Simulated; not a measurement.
# TlNiF3: shifting one sublattice, part 2 of 2

The task, for TlNiF3: measure how stiffly every Tl atom is held.

DFT PBEsol, scalar-relativistic, plane waves, PAW. Earlier steps stand in the parts before.

### 10 Variant: occupations.method fermi_dirac, occupations.width 0.05

The input, input.yaml:

```yaml
crystal:
  lattice:
    - [4.0709765244, 0.0, 0.0]
    - [0.0, 4.0709765244, 0.0]
    - [0.0, 0.0, 4.0709765244]
  atoms:
    - { symbol: Tl, position: [0.5, 0.5, 0.5184230981] }
    - { symbol: Ni, position: [0.0, 0.0, 0.0], spin: -1.85 }
    - { symbol: F, position: [0.5, 0.0, 0.0] }
    - { symbol: F, position: [0.0, 0.5, 0.0] }
    - { symbol: F, position: [0.0, 0.0, 0.5] }
basis:
  ecutwfc: 420
kpoints:
  mp_grid: { grid: [8, 8, 8] }
hamiltonian:
  xc: pbesol
scf:
  occupations: { method: fermi_dirac, width: 0.05 }
output:
  forces: true
  eigenvalues: true
  stress: true
magnetization:
  spin_polarized: true
```

On the command line:

```console
> dft run input.yaml --threads 1 --pin off --max-ram 2560MiB --backend cpu --events-out ev --progress --plain --runs-dir out
```

Log:

```text
Warning: RAYON_NUM_THREADS=1 ignored (pool sized by the plan → 1); use --threads N
Engine: dft, x86_64-unknown-linux-gnu
Pseudopotentials: kind: paw
Pseudopotential: Tl, paw, valence charge 13, recommended cutoff 420 eV (normal), Tl.paw
Pseudopotential: Ni, paw, valence charge 18, recommended cutoff 420 eV (normal), Ni.paw
Pseudopotential: F, paw, valence charge 7, recommended cutoff 420 eV (normal), F.paw
Functional definition: PBEsol
  exchange = pbesol_x
  correlation = pbesol_c
Crystal: 5 atoms, lattice volume = 67.468 Å³
Basis set: ecut = 420 eV, 1357 PW (Γ), exchange–correlation on 60×60×60 points (8 copies of the dense FFT grid, shifted against one another)
Bands: 33, of which v1, the nominal top of the filled ones, is band 26 counted from 1 (25 counted from 0)
Symmetry: 8 space group operations
Space group: P4mm (ITA 99), of the structure as read, at distance tolerance 4.1e-5 Å
Magnetic group: BNS 99.163 (UNI 823), of the structure as read, at distance tolerance 4.1e-5 Å
k-points: 75 of 512 (time reversal used)
Non-local potential: Tl, projectors of the file, l = 0: 2, l = 1: 2, l = 2: 2, l = 3: 1
Non-local potential: Ni, projectors of the file, l = 0: 3, l = 1: 2, l = 2: 3, l = 3: 1
Non-local potential: F, projectors of the file, l = 0: 2, l = 1: 2, l = 2: 1
PAW form: soft (Blöchl's): semilocal exchange-correlation on the pseudo side does not see the compensation charge
PAW frozen core: Tl, regenerated for the run's functional, and the local potential with it (the file was generated under x = pbe(κ = 0.804, μ = 0.2195149727645171), c = pbe(β = 0.06672455060314922))
PAW frozen core: Ni, regenerated for the run's functional, and the local potential with it (the file was generated under x = pbe(κ = 0.804, μ = 0.2195149727645171), c = pbe(β = 0.06672455060314922))
PAW frozen core: F, regenerated for the run's functional, and the local potential with it (the file was generated under x = pbe(κ = 0.804, μ = 0.2195149727645171), c = pbe(β = 0.06672455060314922))
PAW one-centre angular grid: Tl, 590 points (default); XC on 64 Gauss nodes
PAW one-centre angular grid: Ni, 590 points (default); XC on 64 Gauss nodes
PAW one-centre angular grid: F, 110 points (default); XC on 64 Gauss nodes
Initial density: superposition of atomic densities (chi_scale 0.1, normalization cell, long waves kept (reshape's long-wave potential 0.05 eV rms))
Starting moments: Σ|m| = 1.85 μB on 1 of 5 sites
Initial wavefunctions: pseudopotential atomic-orbital guess
Functional: x = pbesol(κ = 0.804, μ = 0.12345679012345678), c = pbesol(β = 0.046)
SCF iter   1: F=—  HF=-19510.188909 eV  |F-HF|=—  |Δ(HF+E_count)|=         —  Δρ=2.58e-1 (↑2.58e-1 ↓1.29e-1)  dr2=6.85e1  dr2_m=5.93e0  M=-0.167 μB ∫|m|=0.169 μB  β_m=0.30  ethr=3.10e-3  ⟨swp⟩=6.2  Hψ=19846  notcnv=0  defer=3
Mixer restart at iter 1: flushing history
preconditioner: auto → Kerker (q_TF=auto, 2.612 Å⁻¹)  [metal: Δε(μ)=0.006 eV  Ē_g=14.166 eV  σ=0.050 eV  W_gap=0.03  n_scr=18 (ndim 8)  ℏωp=30.0 eV  f_vac=0.000  D(μ)=3.73/eV (n_scr^D=32)]
spin=Collinear: Kerker preconditioning applied to the charge; magnetization (m = ρ↑ − ρ↓) channel mixes plain (no charge-response kernel on spin).
SCF iter   2: F=—  HF=-19503.132265 eV  |F-HF|=—  |Δ(HF+E_count)|=    7.06e0  Δρ=6.63e-2 (↑6.63e-2 ↓4.70e-2)  dr2=4.69e0  dr2_m=1.03e0  M=-0.647 μB ∫|m|=0.650 μB  β_m=0.33  ethr=3.10e-3  ⟨swp⟩=3.8  Hψ=12894  notcnv=0  defer=312
SCF iter   3: F=—  HF=-19502.118734 eV  |F-HF|=—  |Δ(HF+E_count)|=    1.01e0  Δρ=3.16e-2 (↑3.16e-2 ↓2.11e-2)  dr2=1.76e0  dr2_m=8.82e-2  M=-1.153 μB ∫|m|=1.157 μB  β_m=0.42  ethr=3.10e-3  ⟨swp⟩=3.0  Hψ=10119  notcnv=0  defer=310
SCF iter   4: F=—  HF=-19501.924084 eV  |F-HF|=—  |Δ(HF+E_count)|=   1.95e-1  Δρ=5.21e-2 (↑5.21e-2 ↓4.08e-2)  dr2=5.19e-1  dr2_m=1.20e0  M=-1.923 μB ∫|m|=1.934 μB  β_m=0.71  ethr=3.10e-3  ⟨swp⟩=2.1  Hψ=6912  notcnv=0  defer=310
SCF iter   5: F=—  HF=-19501.886034 eV  |F-HF|=—  |Δ(HF+E_count)|=   3.81e-2  Δρ=2.82e-2 (↑2.46e-2 ↓2.82e-2)  dr2=3.61e-1  dr2_m=3.00e-1  M=-1.999 μB ∫|m|=2.021 μB  β_m=0.86  ethr=9.97e-4  ⟨swp⟩=2.3  Hψ=9691  notcnv=0  defer=313
SCF iter   6: F=—  HF=-19501.778901 eV  |F-HF|=—  |Δ(HF+E_count)|=   1.07e-1  Δρ=8.63e-3 (↑8.53e-3 ↓8.63e-3)  dr2=4.30e-2  dr2_m=3.61e-2  M=-2.000 μB ∫|m|=2.041 μB  β_m=0.93  ethr=6.93e-4  ⟨swp⟩=2.3  Hψ=8569  notcnv=0  defer=317
SCF iter   7: F=—  HF=-19501.767648 eV  |F-HF|=—  |Δ(HF+E_count)|=   1.13e-2  Δρ=6.32e-3 (↑6.32e-3 ↓5.35e-3)  dr2=1.02e-2  dr2_m=1.98e-2  M=-2.000 μB ∫|m|=2.036 μB  β_m=0.96  ethr=8.26e-5  ⟨swp⟩=2.6  Hψ=7807  notcnv=0  defer=317
SCF iter   8: F=—  HF=-19501.762395 eV  |F-HF|=—  |Δ(HF+E_count)|=   5.25e-3  Δρ=1.55e-3 (↑1.22e-3 ↓1.55e-3)  dr2=8.96e-4  dr2_m=1.11e-3  M=-2.000 μB ∫|m|=2.034 μB  β_m=0.98  ethr=1.96e-5  ⟨swp⟩=2.0  Hψ=8360  notcnv=0  defer=317
SCF iter   9: F=—  HF=-19501.762109 eV  |F-HF|=—  |Δ(HF+E_count)|=   2.86e-4  Δρ=1.28e-3 (↑1.28e-3 ↓7.87e-4)  dr2=3.46e-4  dr2_m=6.02e-4  M=-2.000 μB ∫|m|=2.033 μB  β_m=0.99  ethr=1.72e-6  ⟨swp⟩=2.4  Hψ=7423  notcnv=0  defer=317
SCF iter  10: F=—  HF=-19501.762073 eV  |F-HF|=—  |Δ(HF+E_count)|=   3.61e-5  Δρ=9.84e-4 (↑9.84e-4 ↓8.21e-4)  dr2=6.64e-5  dr2_m=4.91e-4  M=-2.000 μB ∫|m|=2.033 μB  β_m=0.91  ethr=6.66e-7  ⟨swp⟩=2.0  Hψ=6534  notcnv=0  defer=317
SCF iter  11: F=—  HF=-19501.762060 eV  |F-HF|=—  |Δ(HF+E_count)|=   1.33e-5  Δρ=5.99e-4 (↑5.99e-4 ↓4.58e-4)  dr2=3.15e-5  dr2_m=1.69e-4  M=-2.000 μB ∫|m|=2.033 μB  β_m=0.96  ethr=1.28e-7  ⟨swp⟩=2.4  Hψ=7944  notcnv=0  defer=317
SCF iter  12: F=—  HF=-19501.762045 eV  |F-HF|=—  |Δ(HF+E_count)|=   1.54e-5  Δρ=3.67e-5 (↑2.99e-5 ↓3.67e-5)  dr2=1.34e-6  dr2_m=2.86e-7  M=-2.000 μB ∫|m|=2.034 μB  β_m=0.98  ethr=6.06e-8  ⟨swp⟩=2.0  Hψ=7050  notcnv=0  defer=317
SCF iter  13: F=—  HF=-19501.761673 eV  |F-HF|=—  |Δ(HF+E_count)|=   3.71e-4  Δρ=2.16e-5 (↑1.94e-5 ↓2.16e-5)  dr2=5.98e-7  dr2_m=5.35e-9  M=-2.000 μB ∫|m|=2.034 μB  β_m=0.93  ethr=2.58e-9  ⟨swp⟩=2.0  Hψ=8951  notcnv=0  defer=317
SCF iter  14: F=-19501.761673 eV  HF=-19501.761673 eV  |F-HF|=3.99e-8  |Δ(HF+E_count)|=   1.28e-7  Δρ=7.93e-6 (↑7.93e-6 ↓4.94e-6)  dr2=6.36e-8  dr2_m=5.23e-9  M=-2.000 μB ∫|m|=2.034 μB  ethr=1.92e-10  ⟨swp⟩=9.0  Hψ=23681  notcnv=0
SCF 1 converged in 14 iterations: F = -19501.761673 eV  dr2 = 6.36e-8
SCF converged after 14 iterations
Magnetization: -1.9999 μB (25.0000 up, 27.0000 down)
Absolute magnetization: 2.0326 μB (∫|ρ↑−ρ↓|, with the PAW one-centre terms)
Spin contamination: 0.0018 ħ² per cell (⟨S²⟩ above its minimum at these occupations)
Per-site moments (μB) at R_I (Å): [(0.0006968912101473905, 1.1657578924173588), (-1.6809937352827322, 0.8396389081575), (-0.08446949581203432, 0.8396389081575), (-0.08446949581203479, 0.8396389081575), (-0.08458500949098607, 0.8396389081575)]
Free energy (F): -19501.761673 eV
Harris-Foulkes:  -19501.761673 eV  (|F-HF|=3.99e-8)
Internal energy: -19501.761024 eV  (E = F + TS)
E sigma→0 (E₀):  -19501.761349 eV
Entropy (-TS):   -0.000649 eV (-0.130 meV/atom)
Fermi energy:    7.799413 eV
--- Per-component energies (eV) ---
  E_band       = -509.365034
  E_kinetic    = 1222.508696
  E_local      = -7235.455488  (includes V_loc(G=0)·N_el)
  E_nonlocal   = 1187.146797
  E_hartree    = 2930.783406
  E_xc         = -545.823329
  E_vxc        = -550.957447  (∫ρ·V_xc dr)
  E_paw        = -12193.646969  (= ΣΔE_a)
  E_vpaw       = -994.178237  (= ΣTr[D̂ρ^β])
  E_aug_tail   = 0.007232  (compensation charges beyond the density's cutoff)
  E_ewald      = -4867.644251
  E_core_change = 0.362882  (= ΣΔE_core)
  E_smearing   = -0.000649  (= −TS)
  E_closure    = -0.000000  (closes the sum)
  Σ components = -19501.761673   (vs F -19501.761673, Δ=0.00e0)
--- Forces (eV/Å), atoms counted from 1 ---
  atom   1  Tl     0.00000000     0.00000000    -0.14205070
  atom   2  Ni    -0.00000000     0.00000000     0.07584835
  atom   3  F     -0.00000000     0.00000000     0.02881944
  atom   4  F      0.00000000     0.00000000     0.02881944
  atom   5  F      0.00000000     0.00000000     0.00854052
  max |Σ_I F_I| component: 2.29e-5 eV/Å
--- Stress (GPa, compression-positive) ---
        0.075120       0.000000       0.000000
        0.000000       0.075120       0.000000
        0.000000       0.000000       0.040088
  P = ⅓ Tr σ = 0.0634 GPa (0.634 kbar)
--- Band table (eV; the first three rows and the last of 150) ---
  k-point 0 ↑: bands = ["-94.2599", "-54.8306", "-54.8306", "-54.8297", "-15.0949", "-14.4421", "-14.4344", "-1.5768", "-1.5757", "-1.4811", "-1.4811", "-1.4790", "2.2258", "2.2262", "2.2262", "3.8453", "4.2840", "4.2871", "4.2871", "4.3606", "4.3606", "4.3737", "6.6817", "6.6826", "6.6826", "8.0051", "8.0060", "13.5067", "15.6116", "15.6252", "15.6252", "18.5187", "18.5261"]
  k-point 1 ↑: bands = ["-94.2599", "-54.8305", "-54.8305", "-54.8297", "-15.0693", "-14.4489", "-14.4406", "-1.5890", "-1.5598", "-1.5015", "-1.5015", "-1.4780", "2.1071", "2.2830", "2.2830", "3.4105", "4.2131", "4.2131", "4.2878", "4.3516", "4.3516", "4.8627", "6.6809", "6.7723", "6.7723", "8.0056", "8.1760", "13.3883", "15.1339", "15.5702", "15.5702", "18.6693", "19.3449"]
  k-point 2 ↑: bands = ["-94.2599", "-54.8305", "-54.8305", "-54.8299", "-15.0006", "-14.4906", "-14.4371", "-1.6209", "-1.5494", "-1.5494", "-1.5187", "-1.4756", "1.8967", "2.4344", "2.4344", "2.7941", "3.9655", "3.9655", "4.2959", "4.4042", "4.4042", "5.6476", "6.6791", "6.9691", "6.9691", "8.0069", "8.4954", "12.5719", "15.1723", "15.4344", "15.4344", "19.0721", "20.8389"]
  k-point 74 ↓: bands = ["-96.4220", "-56.9435", "-56.9435", "-56.9426", "-14.7328", "-14.7328", "-14.7212", "-1.4956", "-1.4926", "-1.4926", "-1.4073", "-1.4072", "0.3833", "1.5655", "1.5695", "2.0737", "2.0943", "2.0943", "4.7732", "4.7820", "4.7820", "5.2301", "6.3761", "6.3764", "6.3764", "7.4413", "7.4444", "13.9604", "13.9604", "13.9604", "16.7637", "16.7665", "16.7665"]
```

It took 41 s on 1 thread of Intel Xeon Platinum 8488C (Sapphire Rapids), shared host; peak memory 0.61 GiB.

| run | ending | energy change | pressure (GPa) | gap (eV) | abs. moment (μB) | force (eV/Å) | cycles | time |
| --- | --- | --- | --- | --- | --- | --- | --- | --- |
| step 9 | converged | 0 | 0.1 | 0.40 | 2.03 | 0.14 | 13 | 46 s |
| variant | converged | 0.0 meV/atom (σ→0) | 0.1 | 0.40 | 2.03 | 0.14 | 14 | 41 s |

Changing the smearing leaves the energy as it was (0.0 meV/atom). Cost: 14 SCF cycles against 13.

### 11 The scan collected

Collected from the runs (energy zero: the undisturbed cell):

| x (Å) | ΔE (meV/cell) | force on the moved atoms (eV/Å) | pressure (GPa) | gap on the mesh (eV) | moment (μB/cell) |
| --- | --- | --- | --- | --- | --- |
| -0.300 | 91.5 | 0.656 | 1.1 | 0.35 | -2.00 |
| -0.150 | 21.5 | 0.293 | 0.3 | 0.39 | -2.00 |
| 0.000 | 0.0 | 0.000 | 0.0 | 0.40 | -2.00 |
| 0.075 | 5.3 | -0.142 | 0.1 | 0.40 | -2.00 |
| 0.225 | 49.7 | -0.462 | 0.6 | 0.37 | -2.00 |

### 12 Outcome

This closing draws on all 2 parts.

| quantity | value |
| --- | --- |
| force constant along x, from the points at -0.150, 0 and 0.075 Å | 1.91 eV/Å² |
| step 7, run with starting moments, occupations.method tetrahedron, mixing.algorithm msr1, mixing.beta 0.1, width left out (against step 6) | out of time, 30 SCF cycles |
| step 10, run with occupations.method fermi_dirac, occupations.width 0.05 (against step 9) | 0.0 meV/atom |

In words: The restoring force grows by 1.91 eV/Å per Å near the site; for the mass of Tl against a rigid frame that is a vibration of about 50 cm⁻¹. The step of 0.15 Å is wide, so anharmonic terms mix in. No sampled point lies below the undisturbed cell. The gap on the mesh stays between 0.35 and 0.40 eV. These runs have no spin-orbit coupling; with Tl it would split and shift bands.
